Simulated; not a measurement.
# C2H9GeN: a spread of methods and bases

Aim: run C2H9GeN under a spread of inputs, and see what each costs and gives.

Program: an electronic-structure code, Gaussian basis. Level of theory: the settings change from run to run. These are calculated values, not measurements.

### Step 1. The geometry

The geometry comes from an earlier relaxation with PBE0-D4 in a triple-zeta def2 set; it is a stationary point, not always the lowest conformer.

SMILES `CC[NH][GeH3]`, 13 atoms, charge 0, spin multiplicity 1.

Atoms are counted from 1 here; the program's logs count them from 0.

Bond lengths: C1–C2 1.516 Å, C1–H5 1.094 Å, C1–H6 1.093 Å, C1–H7 1.092 Å, C2–N3 1.453 Å, C2–H8 1.096 Å, C2–H9 1.102 Å, N3–Ge4 1.839 Å, N3–H10 1.012 Å, Ge4–H11 1.536 Å, Ge4–H12 1.537 Å, Ge4–H13 1.549 Å. Angles: C2–C1–H5 110.8°, C2–C1–H6 111.0°, C2–C1–H7 110.5°, H5–C1–H6 107.6°, H5–C1–H7 108.0°, H6–C1–H7 108.8°, C1–C2–N3 111.2°, C1–C2–H8 109.2°, C1–C2–H9 109.2°, N3–C2–H8 107.9°, N3–C2–H9 113.0°, H8–C2–H9 106.1°, C2–N3–Ge4 118.3°, C2–N3–H10 111.2°, Ge4–N3–H10 112.8°, N3–Ge4–H11 107.2°, N3–Ge4–H12 107.0°, N3–Ge4–H13 113.3° and more.

### Step 2. RPBE/pcseg-2

Options: atoms shaken by 0.03 Å, high accuracy.

File in.yaml:

```yaml
crystal:
  periodic: [false, false, false]
  atoms:
    - {symbol: C, position_ang: [-0.929194, 1.774375, -0.260447]}
    - {symbol: C, position_ang: [-0.207054, 0.587362, 0.429458]}
    - {symbol: N, position_ang: [0.149011, -0.352494, -0.577372]}
    - {symbol: Ge, position_ang: [0.843482, -2.002648, 0.137868]}
    - {symbol: H, position_ang: [-0.195685, 2.312828, -0.867605]}
    - {symbol: H, position_ang: [-1.272364, 2.438847, 0.496980]}
    - {symbol: H, position_ang: [-1.714754, 1.446743, -0.886726]}
    - {symbol: H, position_ang: [-0.978045, 0.057042, 1.054263]}
    - {symbol: H, position_ang: [0.534333, 0.996429, 1.136919]}
    - {symbol: H, position_ang: [0.929833, 0.073072, -1.159957]}
    - {symbol: H, position_ang: [1.385162, -2.769155, -1.115312]}
    - {symbol: H, position_ang: [-0.409383, -2.745755, 0.667663]}
    - {symbol: H, position_ang: [1.874396, -1.894177, 1.096542]}
basis:
  gaussian: {orbitals: pcseg-2}
hamiltonian: {xc: {name: RPBE}}
accuracy: high
output: {forces: true}
```

Launch:

```console
dft run in.yaml --threads 2 --pin off --events-out ev --progress --plain --max-ram 22528MiB --backend cpu
```

Log:

```text
Functional definition: RPBE
  name "RPBE"
  cite "Hammer, Hansen & Nørskov, Phys. Rev. B 59, 7413 (1999) doi:10.1103/PhysRevB.59.7413"
  cite "Perdew, Burke & Ernzerhof, Phys. Rev. Lett. 77, 3865 (1996) doi:10.1103/PhysRevLett.77.3865"
  parameter kappa = 0.804
  parameter beta = 0.06672455060314922
  exchange = rpbe_x(kappa = kappa, mu = beta*pi^2/3)
  correlation = pbe_c(beta = beta)
4729 factors; integrals over basis functions are off by at most 2.6e-8 eV
mean field evaluation 1: about -60212.4595 eV, gradient 8.5e1 eV
mean field evaluation 2: about -60113.0534 eV, gradient 1.9e2 eV
mean field evaluation 4: about -60227.5554 eV, gradient 2.2e1 eV
mean field evaluation 8: about -60228.5814 eV, gradient 5.5e-1 eV
mean field evaluation 16: about -60228.5821 eV, gradient 4.5e-5 eV
mean field -60228.58211697 eV, -2213.3595683994 hartree, gradient 6.9e-8 eV, S^2 0.000000; 0 other end points of the search recorded, 0 dependent functions left out
the calculation of the forces begins
reference -60228.58212209 eV, -2213.3595685877 hartree; 30, 30 occupied and 229, 229 virtual orbitals, 4729 factors
Total energy: -60228.58212209 eV, -2213.3595685877 hartree
Atom 0 at    -0.929194     1.774375    -0.260447 Å, force     1.772195    -0.229519     0.639123 eV/Å
Atom 1 at    -0.207054     0.587362     0.429458 Å, force    -2.442604     0.697131     0.702842 eV/Å
Atom 2 at     0.149011    -0.352494    -0.577372 Å, force     2.641878    -0.975074    -1.075044 eV/Å
Atom 3 at     0.843482    -2.002648     0.137868 Å, force    -2.404738    -0.230076    -2.891618 eV/Å
Atom 4 at    -0.195685     2.312828    -0.867605 Å, force     0.094714     0.215744    -0.227797 eV/Å
Atom 5 at    -1.272364     2.438847     0.496980 Å, force    -0.606799     0.915744     0.712482 eV/Å
Atom 6 at    -1.714754     1.446743    -0.886726 Å, force    -1.100229    -0.476976    -0.739880 eV/Å
Atom 7 at    -0.978045     0.057042     1.054263 Å, force     0.381496     0.417962    -0.005140 eV/Å
Atom 8 at     0.534333     0.996429     1.136919 Å, force     0.469466    -0.172927    -0.078188 eV/Å
Atom 9 at     0.929833     0.073072    -1.159957 Å, force    -0.972866    -0.595138     0.481226 eV/Å
Atom 10 at     1.385162    -2.769155    -1.115312 Å, force    -0.042890     0.069729     0.191561 eV/Å
Atom 11 at    -0.409383    -2.745755     0.667663 Å, force     0.085825     0.019308     0.137370 eV/Å
Atom 12 at     1.874396    -1.894177     1.096542 Å, force     2.124551     0.344091     2.153062 eV/Å
Dipole moment:     0.194870     0.104632     0.134780 e Å
```

Wall time 27 s (2 threads of AMD EPYC 7R13, shared host); peak memory 1.9 GiB.

Largest force 3.768 eV/Å, dipole 1.24 D.

### Step 3. revPBE0/x2c-TZVPPall

Options: atoms shaken by 0.15 Å, D4 dispersion.

File in.yaml:

```yaml
crystal:
  periodic: [false, false, false]
  atoms:
    - {symbol: C, position_ang: [-0.757399, 1.839858, -0.096505]}
    - {symbol: C, position_ang: [-0.105889, 0.800738, 0.365856]}
    - {symbol: N, position_ang: [0.306297, -0.699365, -0.413045]}
    - {symbol: Ge, position_ang: [0.836305, -1.927603, 0.024737]}
    - {symbol: H, position_ang: [0.049981, 2.102990, -0.896001]}
    - {symbol: H, position_ang: [-1.248509, 2.717021, 0.474521]}
    - {symbol: H, position_ang: [-1.883285, 1.347736, -1.101668]}
    - {symbol: H, position_ang: [-1.105533, 0.084598, 0.939223]}
    - {symbol: H, position_ang: [0.580288, 0.965857, 1.048531]}
    - {symbol: H, position_ang: [1.072782, 0.054135, -1.003284]}
    - {symbol: H, position_ang: [1.284836, -2.896306, -0.880100]}
    - {symbol: H, position_ang: [-0.573822, -2.634572, 0.666547]}
    - {symbol: H, position_ang: [1.739918, -2.028310, 1.236265]}
basis:
  gaussian: {orbitals: x2c-TZVPPall}
hamiltonian: {xc: {name: revPBE0}, dispersion: d4}
```

Launched as before.

Log:

```text
Functional definition: revPBE0
  name "revPBE0"
  cite "Zhang & Yang, Phys. Rev. Lett. 80, 890 (1998) doi:10.1103/PhysRevLett.80.890"
  cite "Adamo & Barone, J. Chem. Phys. 110, 6158 (1999) doi:10.1063/1.478522"
  cite "Perdew, Burke & Ernzerhof, Phys. Rev. Lett. 77, 3865 (1996) doi:10.1103/PhysRevLett.77.3865"
  parameter a = 0.25
  parameter kappa = 1.245
  parameter beta = 0.06672455060314922
  exchange = (1 - a)*pbe_x(kappa = kappa, mu = beta*pi^2/3) + a*exact_x
  correlation = pbe_c(beta = beta)
1468 factors; their error is unknown
mean field evaluation 1: about -60796.5457 eV, gradient 7.4e1 eV
mean field evaluation 2: about -60778.9703 eV, gradient 1.1e2 eV
mean field evaluation 4: about -60807.8589 eV, gradient 1.1e1 eV
mean field evaluation 8: about -60808.1362 eV, gradient 1.3e-1 eV
mean field evaluation 16: about -60808.2692 eV, gradient 1.9e-4 eV
mean field -60808.26920065 eV, -2234.6626757985 hartree, gradient 3.9e-5 eV, S^2 0.000000; 0 other end points of the search recorded, 0 dependent functions left out
reference -60808.26924361 eV, -2234.6626773773 hartree; 30, 30 occupied and 237, 237 virtual orbitals, 1468 factors
Total energy: -60808.87533413 eV, -2234.6849507931 hartree
Relativity: scalar
```

It took 4.3 s on 2 threads of AMD EPYC 7R13, shared host; peak memory 0.6 GiB.

### Step 4. r2SCAN50/aug-cc-pVDZ

Set apart from the defaults: D3(BJ) with three-body dispersion.

File in.yaml:

```yaml
crystal:
  periodic: [false, false, false]
  atoms:
    - {symbol: C, position_ang: [-0.912774, 1.771474, -0.275972]}
    - {symbol: C, position_ang: [-0.259569, 0.593704, 0.419457]}
    - {symbol: N, position_ang: [0.248937, -0.369348, -0.542186]}
    - {symbol: Ge, position_ang: [0.831078, -1.998658, 0.079600]}
    - {symbol: H, position_ang: [-0.187391, 2.309182, -0.893956]}
    - {symbol: H, position_ang: [-1.318747, 2.479844, 0.450363]}
    - {symbol: H, position_ang: [-1.721961, 1.431552, -0.925393]}
    - {symbol: H, position_ang: [-1.003243, 0.084924, 1.043454]}
    - {symbol: H, position_ang: [0.516450, 0.964288, 1.109059]}
    - {symbol: H, position_ang: [0.902711, 0.063160, -1.181909]}
    - {symbol: H, position_ang: [1.380588, -2.774211, -1.126910]}
    - {symbol: H, position_ang: [-0.386637, -2.707552, 0.694736]}
    - {symbol: H, position_ang: [1.931058, -1.882958, 1.164554]}
basis:
  gaussian: {orbitals: aug-cc-pVDZ}
hamiltonian: {xc: {name: r2SCAN50}, dispersion: d3bjatm}
output: {forces: true}
```

Same command.

Log:

```text
Functional definition: r2SCAN50
  name "r2SCAN50"
  cite "Bursch, Neugebauer, Ehlert & Grimme, J. Chem. Phys. 156, 134105 (2022) doi:10.1063/5.0086040"
  cite "Furness, Kaplan, Ning, Perdew & Sun, J. Phys. Chem. Lett. 11, 8208 (2020) doi:10.1021/acs.jpclett.0c02405"
  cite "Furness, Kaplan, Ning, Perdew & Sun, J. Phys. Chem. Lett. 11, 9248 (2020) doi:10.1021/acs.jpclett.0c03077"
  parent r2scan
  parameter a = 0.5
  parameter k0 = 0.174
  parameter k1 = 0.065
  parameter a1 = 4.9479
  exchange = (1 - a)*r2scan_x(k0 = k0, k1 = k1, a1 = a1) + a*exact_x
  correlation = r2scan_c
1867 factors; integrals over basis functions are off by at most 5.7e-4 eV
mean field evaluation 1: about -60217.2245 eV, gradient 5.6e1 eV
mean field evaluation 2: about -60215.8572 eV, gradient 6.0e1 eV
mean field evaluation 4: about -60224.3854 eV, gradient 2.6e0 eV
mean field evaluation 8: about -60224.4191 eV, gradient 1.1e-1 eV
mean field evaluation 16: about -60224.4191 eV, gradient 9.0e-5 eV
mean field -60224.41909060 eV, -2213.2065800020 hartree, gradient 1.6e-5 eV, S^2 0.000000; 0 other end points of the search recorded, 0 dependent functions left out
the calculation of the forces begins
reference -60224.41910858 eV, -2213.2065806630 hartree; 30, 30 occupied and 156, 156 virtual orbitals, 1867 factors
Total energy: -60224.50595076 eV, -2213.2097720540 hartree
Atom 0 at    -0.912774     1.771474    -0.275972 Å, force     0.030948    -0.056483     0.014258 eV/Å
Atom 1 at    -0.259569     0.593704     0.419457 Å, force     0.016615    -0.007515    -0.033473 eV/Å
Atom 2 at     0.248937    -0.369348    -0.542186 Å, force     0.123683     0.142752     0.001272 eV/Å
Atom 3 at     0.831078    -1.998658     0.079600 Å, force     0.014916    -0.054038     0.041911 eV/Å
Atom 4 at    -0.187391     2.309182    -0.893956 Å, force    -0.049981    -0.056819     0.056141 eV/Å
Atom 5 at    -1.318747     2.479844     0.450363 Å, force     0.045495    -0.078425    -0.048196 eV/Å
Atom 6 at    -1.721961     1.431552    -0.925393 Å, force     0.071595     0.014368     0.062576 eV/Å
Atom 7 at    -1.003243     0.084924     1.043454 Å, force     0.069981     0.045733    -0.087405 eV/Å
Atom 8 at     0.516450     0.964288     1.109059 Å, force    -0.081928    -0.049800    -0.110245 eV/Å
Atom 9 at     0.902711     0.063160    -1.181909 Å, force    -0.168240    -0.094270     0.180396 eV/Å
Atom 10 at     1.380588    -2.774211    -1.126910 Å, force    -0.074764     0.098520     0.154850 eV/Å
Atom 11 at    -0.386637    -2.707552     0.694736 Å, force     0.152906     0.092567    -0.082638 eV/Å
Atom 12 at     1.931058    -1.882958     1.164554 Å, force    -0.151227     0.003409    -0.149447 eV/Å
Dipole moment:     0.102645     0.138198     0.041766 e Å
```

Wall time 10 s (2 threads of AMD EPYC 7R13, shared host); peak memory 0.69 GiB.

Largest force 0.264 eV/Å, dipole 0.85 D.

### Step 5. revPBE/def2-SVP

Options: coordinates scaled by 0.96, D4 dispersion, the search for lower states set to light.

File in.yaml:

```yaml
crystal:
  periodic: [false, false, false]
  atoms:
    - {symbol: C, position_ang: [-0.876263, 1.700615, -0.264933]}
    - {symbol: C, position_ang: [-0.249186, 0.569956, 0.402679]}
    - {symbol: N, position_ang: [0.238979, -0.354574, -0.520499]}
    - {symbol: Ge, position_ang: [0.797835, -1.918712, 0.076416]}
    - {symbol: H, position_ang: [-0.179895, 2.216815, -0.858198]}
    - {symbol: H, position_ang: [-1.265997, 2.380650, 0.432349]}
    - {symbol: H, position_ang: [-1.653083, 1.374290, -0.888377]}
    - {symbol: H, position_ang: [-0.963114, 0.081527, 1.001716]}
    - {symbol: H, position_ang: [0.495792, 0.925717, 1.064696]}
    - {symbol: H, position_ang: [0.866602, 0.060634, -1.134632]}
    - {symbol: H, position_ang: [1.325365, -2.663242, -1.081834]}
    - {symbol: H, position_ang: [-0.371172, -2.599250, 0.666946]}
    - {symbol: H, position_ang: [1.853816, -1.807640, 1.117972]}
basis:
  gaussian: {orbitals: def2-SVP}
hamiltonian: {xc: {name: revPBE}, dispersion: d4}
scf: {lower_state_search: light}
```

Launched as before.

Log:

```text
Functional definition: revPBE
  name "revPBE"
  cite "Zhang & Yang, Phys. Rev. Lett. 80, 890 (1998) doi:10.1103/PhysRevLett.80.890"
  cite "Perdew, Burke & Ernzerhof, Phys. Rev. Lett. 77, 3865 (1996) doi:10.1103/PhysRevLett.77.3865"
  parameter kappa = 1.245
  parameter beta = 0.06672455060314922
  exchange = pbe_x(kappa = kappa, mu = beta*pi^2/3)
  correlation = pbe_c(beta = beta)
1361 factors; their error is unknown
mean field evaluation 1: about -60200.2157 eV, gradient 7.4e1 eV
mean field evaluation 2: about -60158.7911 eV, gradient 1.5e2 eV
mean field evaluation 4: about -60212.3911 eV, gradient 1.2e1 eV
mean field evaluation 8: about -60212.6749 eV, gradient 1.7e-1 eV
mean field evaluation 16: about -60212.6021 eV, gradient 1.7e-4 eV
mean field -60212.60211924 eV, -2212.7723143146 hartree, gradient 3.5e-5 eV, S^2 0.000000; 0 other end points of the search recorded, 0 dependent functions left out
reference -60212.60216676 eV, -2212.7723160607 hartree; 30, 30 occupied and 89, 89 virtual orbitals, 1361 factors
Total energy: -60213.40232503 eV, -2212.8017213350 hartree
```

Wall time 1.4 s (2 threads of AMD EPYC 7R13, shared host).

### Step 6. wB97X/def2-SVPD

File in.yaml:

```yaml
crystal:
  periodic: [false, false, false]
  atoms:
    - {symbol: C, position_ang: [-0.912774, 1.771474, -0.275972]}
    - {symbol: C, position_ang: [-0.259569, 0.593704, 0.419457]}
    - {symbol: N, position_ang: [0.248937, -0.369348, -0.542186]}
    - {symbol: Ge, position_ang: [0.831078, -1.998658, 0.079600]}
    - {symbol: H, position_ang: [-0.187391, 2.309182, -0.893956]}
    - {symbol: H, position_ang: [-1.318747, 2.479844, 0.450363]}
    - {symbol: H, position_ang: [-1.721961, 1.431552, -0.925393]}
    - {symbol: H, position_ang: [-1.003243, 0.084924, 1.043454]}
    - {symbol: H, position_ang: [0.516450, 0.964288, 1.109059]}
    - {symbol: H, position_ang: [0.902711, 0.063160, -1.181909]}
    - {symbol: H, position_ang: [1.380588, -2.774211, -1.126910]}
    - {symbol: H, position_ang: [-0.386637, -2.707552, 0.694736]}
    - {symbol: H, position_ang: [1.931058, -1.882958, 1.164554]}
basis:
  gaussian: {orbitals: def2-SVPD}
hamiltonian: {xc: {name: wB97X}}
output: {forces: true}
```

Launched as before.

Log:

```text
Functional definition: wB97X
  name "wB97X"
  cite "Chai & Head-Gordon, J. Chem. Phys. 128, 084106 (2008) doi:10.1063/1.2834918"
  cite "Becke, J. Chem. Phys. 107, 8554 (1997) doi:10.1063/1.475007"
  parameter omega = 0.3/bohr
  parameter cx = 0.157706
  parameter cx1 = 0.726479
  parameter cx2 = 1.04760
  parameter cx3 = -5.70635
  parameter cx4 = 13.2794
  parameter css1 = -4.33879
  parameter css2 = 18.2308
  parameter css3 = -31.7430
  parameter css4 = 17.2901
  parameter cos1 = 2.37031
  parameter cos2 = -11.3995
  parameter cos3 = 6.58405
  parameter cos4 = -3.78132
  # The coefficients of nought are those of the uniform gas.
  exchange = spin_sum(e_x_unif_sr(omega)*poly(b97_u_x, 1 - cx, cx1, cx2, cx3, cx4)) + cx*exact_x_sr(omega)
      + exact_x_lr(omega)
  correlation = spin_sum(e_c_pw_same_spin*poly(b97_u_same, 1, css1, css2, css3, css4))
      + integral(e_c_pw_opposite_spin*poly(b97_u_opposite, 1, cos1, cos2, cos3, cos4))
1514 factors; their error is unknown
575 factors; integrals over basis functions are off by at most 3.0e-6 eV
mean field evaluation 1: about -60215.5687 eV, gradient 4.4e1 eV
mean field evaluation 2: about -60215.9585 eV, gradient 4.4e1 eV
mean field evaluation 4: about -60219.6873 eV, gradient 1.6e0 eV
mean field evaluation 8: about -60219.6905 eV, gradient 9.7e-2 eV
mean field evaluation 16: about -60219.7597 eV, gradient 1.6e-4 eV
mean field -60219.75967710 eV, -2213.0353497144 hartree, gradient 5.2e-5 eV, S^2 0.000000; 0 other end points of the search recorded, 0 dependent functions left out
the calculation of the forces begins
reference -60219.75963670 eV, -2213.0353482295 hartree; 30, 30 occupied and 140, 140 virtual orbitals, 1514 factors
Total energy: -60219.75963670 eV, -2213.0353482295 hartree
Atom 0 at    -0.912774     1.771474    -0.275972 Å, force     0.010045    -0.014082     0.061126 eV/Å
Atom 1 at    -0.259569     0.593704     0.419457 Å, force    -0.062205     0.014691    -0.142756 eV/Å
Atom 2 at     0.248937    -0.369348    -0.542186 Å, force     0.126977    -0.091518     0.122855 eV/Å
Atom 3 at     0.831078    -1.998658     0.079600 Å, force    -0.003060    -0.157281    -0.006636 eV/Å
Atom 4 at    -0.187391     2.309182    -0.893956 Å, force     0.160503     0.107296    -0.131012 eV/Å
Atom 5 at    -1.318747     2.479844     0.450363 Å, force    -0.083195     0.151205     0.153480 eV/Å
Atom 6 at    -1.721961     1.431552    -0.925393 Å, force    -0.175522    -0.082802    -0.135351 eV/Å
Atom 7 at    -1.003243     0.084924     1.043454 Å, force    -0.158944    -0.099049     0.136643 eV/Å
Atom 8 at     0.516450     0.964288     1.109059 Å, force     0.158777     0.047000     0.120734 eV/Å
Atom 9 at     0.902711     0.063160    -1.181909 Å, force     0.053066     0.065149    -0.167419 eV/Å
Atom 10 at     1.380588    -2.774211    -1.126910 Å, force    -0.012704     0.018344     0.039940 eV/Å
Atom 11 at    -0.386637    -2.707552     0.694736 Å, force     0.034584     0.015955    -0.009470 eV/Å
Atom 12 at     1.931058    -1.882958     1.164554 Å, force    -0.048322     0.025091    -0.042135 eV/Å
Dipole moment:     0.106609     0.138963     0.045309 e Å
```

Wall time 9.6 s (2 threads of AMD EPYC 7R13, shared host); peak memory 0.69 GiB.

Largest force 0.237 eV/Å, dipole 0.87 D.

### Step 7. PBE0/cc-pVDZ

Options: multiplicity 3, D4 dispersion.

in.yaml: that of step 6 with these lines changed.

```diff
@@ -17,4 +17,5 @@
 basis:
-  gaussian: {orbitals: def2-SVPD}
-hamiltonian: {xc: {name: wB97X}}
+  gaussian: {orbitals: cc-pVDZ}
+magnetization: {spin_polarized: true, initial_magnetization: 2}
+hamiltonian: {xc: {name: PBE0}, dispersion: d4}
 output: {forces: true}
```

The command is unchanged.

Log:

```text
Functional definition: PBE0
  name "PBE0"
  cite "Adamo & Barone, J. Chem. Phys. 110, 6158 (1999) doi:10.1063/1.478522"
  cite "Perdew, Burke & Ernzerhof, Phys. Rev. Lett. 77, 3865 (1996) doi:10.1103/PhysRevLett.77.3865"
  parent pbe
  parameter a = 0.25
  parameter kappa = 0.804
  parameter beta = 0.06672455060314922
  exchange = (1 - a)*pbe_x(kappa = kappa, mu = beta*pi^2/3) + a*exact_x
  correlation = pbe_c(beta = beta)
1111 factors; integrals over basis functions are off by at most 8.4e-4 eV
mean field evaluation 1: about -60205.0524 eV, gradient 3.3e1 eV
mean field evaluation 2: about -60200.7818 eV, gradient 4.4e1 eV
mean field evaluation 4: about -60210.7200 eV, gradient 4.3e0 eV
mean field evaluation 8: about -60210.9624 eV, gradient 4.8e-1 eV
mean field evaluation 16: about -60210.9661 eV, gradient 4.2e-3 eV
mean field -60210.96606791 eV, -2212.7121905372 hartree, gradient 6.7e-5 eV, S^2 2.005957; 0 other end points of the search recorded, 0 dependent functions left out
the calculation of the forces begins
reference -60210.96609975 eV, -2212.7121917072 hartree; 31, 29 occupied and 83, 85 virtual orbitals, 1111 factors
Total energy: -60211.16106655 eV, -2212.7193566048 hartree
Atom 0 at    -0.912774     1.771474    -0.275972 Å, force     0.192713     0.139792    -0.185052 eV/Å
Atom 1 at    -0.259569     0.593704     0.419457 Å, force    -1.633535     0.183684    -0.831258 eV/Å
Atom 2 at     0.248937    -0.369348    -0.542186 Å, force    -1.212399     3.312322     1.559950 eV/Å
Atom 3 at     0.831078    -1.998658     0.079600 Å, force     1.442540    -4.638615     1.352376 eV/Å
Atom 4 at    -0.187391     2.309182    -0.893956 Å, force     0.113237     0.122297    -0.144274 eV/Å
Atom 5 at    -1.318747     2.479844     0.450363 Å, force    -0.172444     0.175994     0.301178 eV/Å
Atom 6 at    -1.721961     1.431552    -0.925393 Å, force    -0.215951    -0.018333    -0.130802 eV/Å
Atom 7 at    -1.003243     0.084924     1.043454 Å, force     0.023884    -0.242016     0.203834 eV/Å
Atom 8 at     0.516450     0.964288     1.109059 Å, force     0.715220    -0.331258    -0.176721 eV/Å
Atom 9 at     0.902711     0.063160    -1.181909 Å, force     0.940409     0.930706    -1.835187 eV/Å
Atom 10 at     1.380588    -2.774211    -1.126910 Å, force    -0.055546     0.151530    -0.028844 eV/Å
Atom 11 at    -0.386637    -2.707552     0.694736 Å, force    -0.060658     0.184977    -0.041577 eV/Å
Atom 12 at     1.931058    -1.882958     1.164554 Å, force    -0.077469     0.028920    -0.043623 eV/Å
Dipole moment:    -0.318374     0.714984     0.026671 e Å
```

Wall time 5 s (2 threads of AMD EPYC 7R13, shared host).

Largest force 5.042 eV/Å, dipole 3.76 D, ⟨S²⟩ 2.006.

### Step 8. PBEsol/6-31G

Set apart from the defaults: charge -1, multiplicity 2, the search for lower states set to light.

in.yaml: that of step 7 with these lines changed.

```diff
@@ -17,5 +17,6 @@
 basis:
-  gaussian: {orbitals: cc-pVDZ}
-magnetization: {spin_polarized: true, initial_magnetization: 2}
-hamiltonian: {xc: {name: PBE0}, dispersion: d4}
-output: {forces: true}
+  gaussian: {orbitals: 6-31G}
+total_charge: -1
+magnetization: {spin_polarized: true, initial_magnetization: 1}
+hamiltonian: {xc: {name: PBEsol}}
+scf: {lower_state_search: light}
```

Launched as before.

Log:

```text
Functional definition: PBEsol
  name "PBEsol"
  cite "Perdew et al., Phys. Rev. Lett. 100, 136406 (2008) doi:10.1103/PhysRevLett.100.136406"
  cite "Perdew, Burke & Ernzerhof, Phys. Rev. Lett. 77, 3865 (1996) doi:10.1103/PhysRevLett.77.3865"
  parent pbesol
  exchange = pbesol_x
  correlation = pbesol_c
925 factors; integrals over basis functions are off by at most 4.2e-4 eV
mean field evaluation 1: about -60141.5770 eV, gradient 3.0e1 eV
mean field evaluation 2: about -60132.9894 eV, gradient 5.3e1 eV
mean field evaluation 4: about -60145.5342 eV, gradient 2.5e0 eV
mean field evaluation 8: about -60145.5315 eV, gradient 6.8e-2 eV
mean field evaluation 16: about -60145.5315 eV, gradient 7.8e-5 eV
mean field -60145.53154488 eV, -2210.3075161690 hartree, gradient 7.8e-5 eV, S^2 0.750866; 0 other end points of the search recorded, 0 dependent functions left out
reference -60145.53159378 eV, -2210.3075179660 hartree; 31, 30 occupied and 43, 44 virtual orbitals, 925 factors
Total energy: -60145.53159378 eV, -2210.3075179660 hartree
```

It took 1.7 s on 2 threads of AMD EPYC 7R13, shared host.

⟨S²⟩ 0.751.

[end of part 1 of 2]
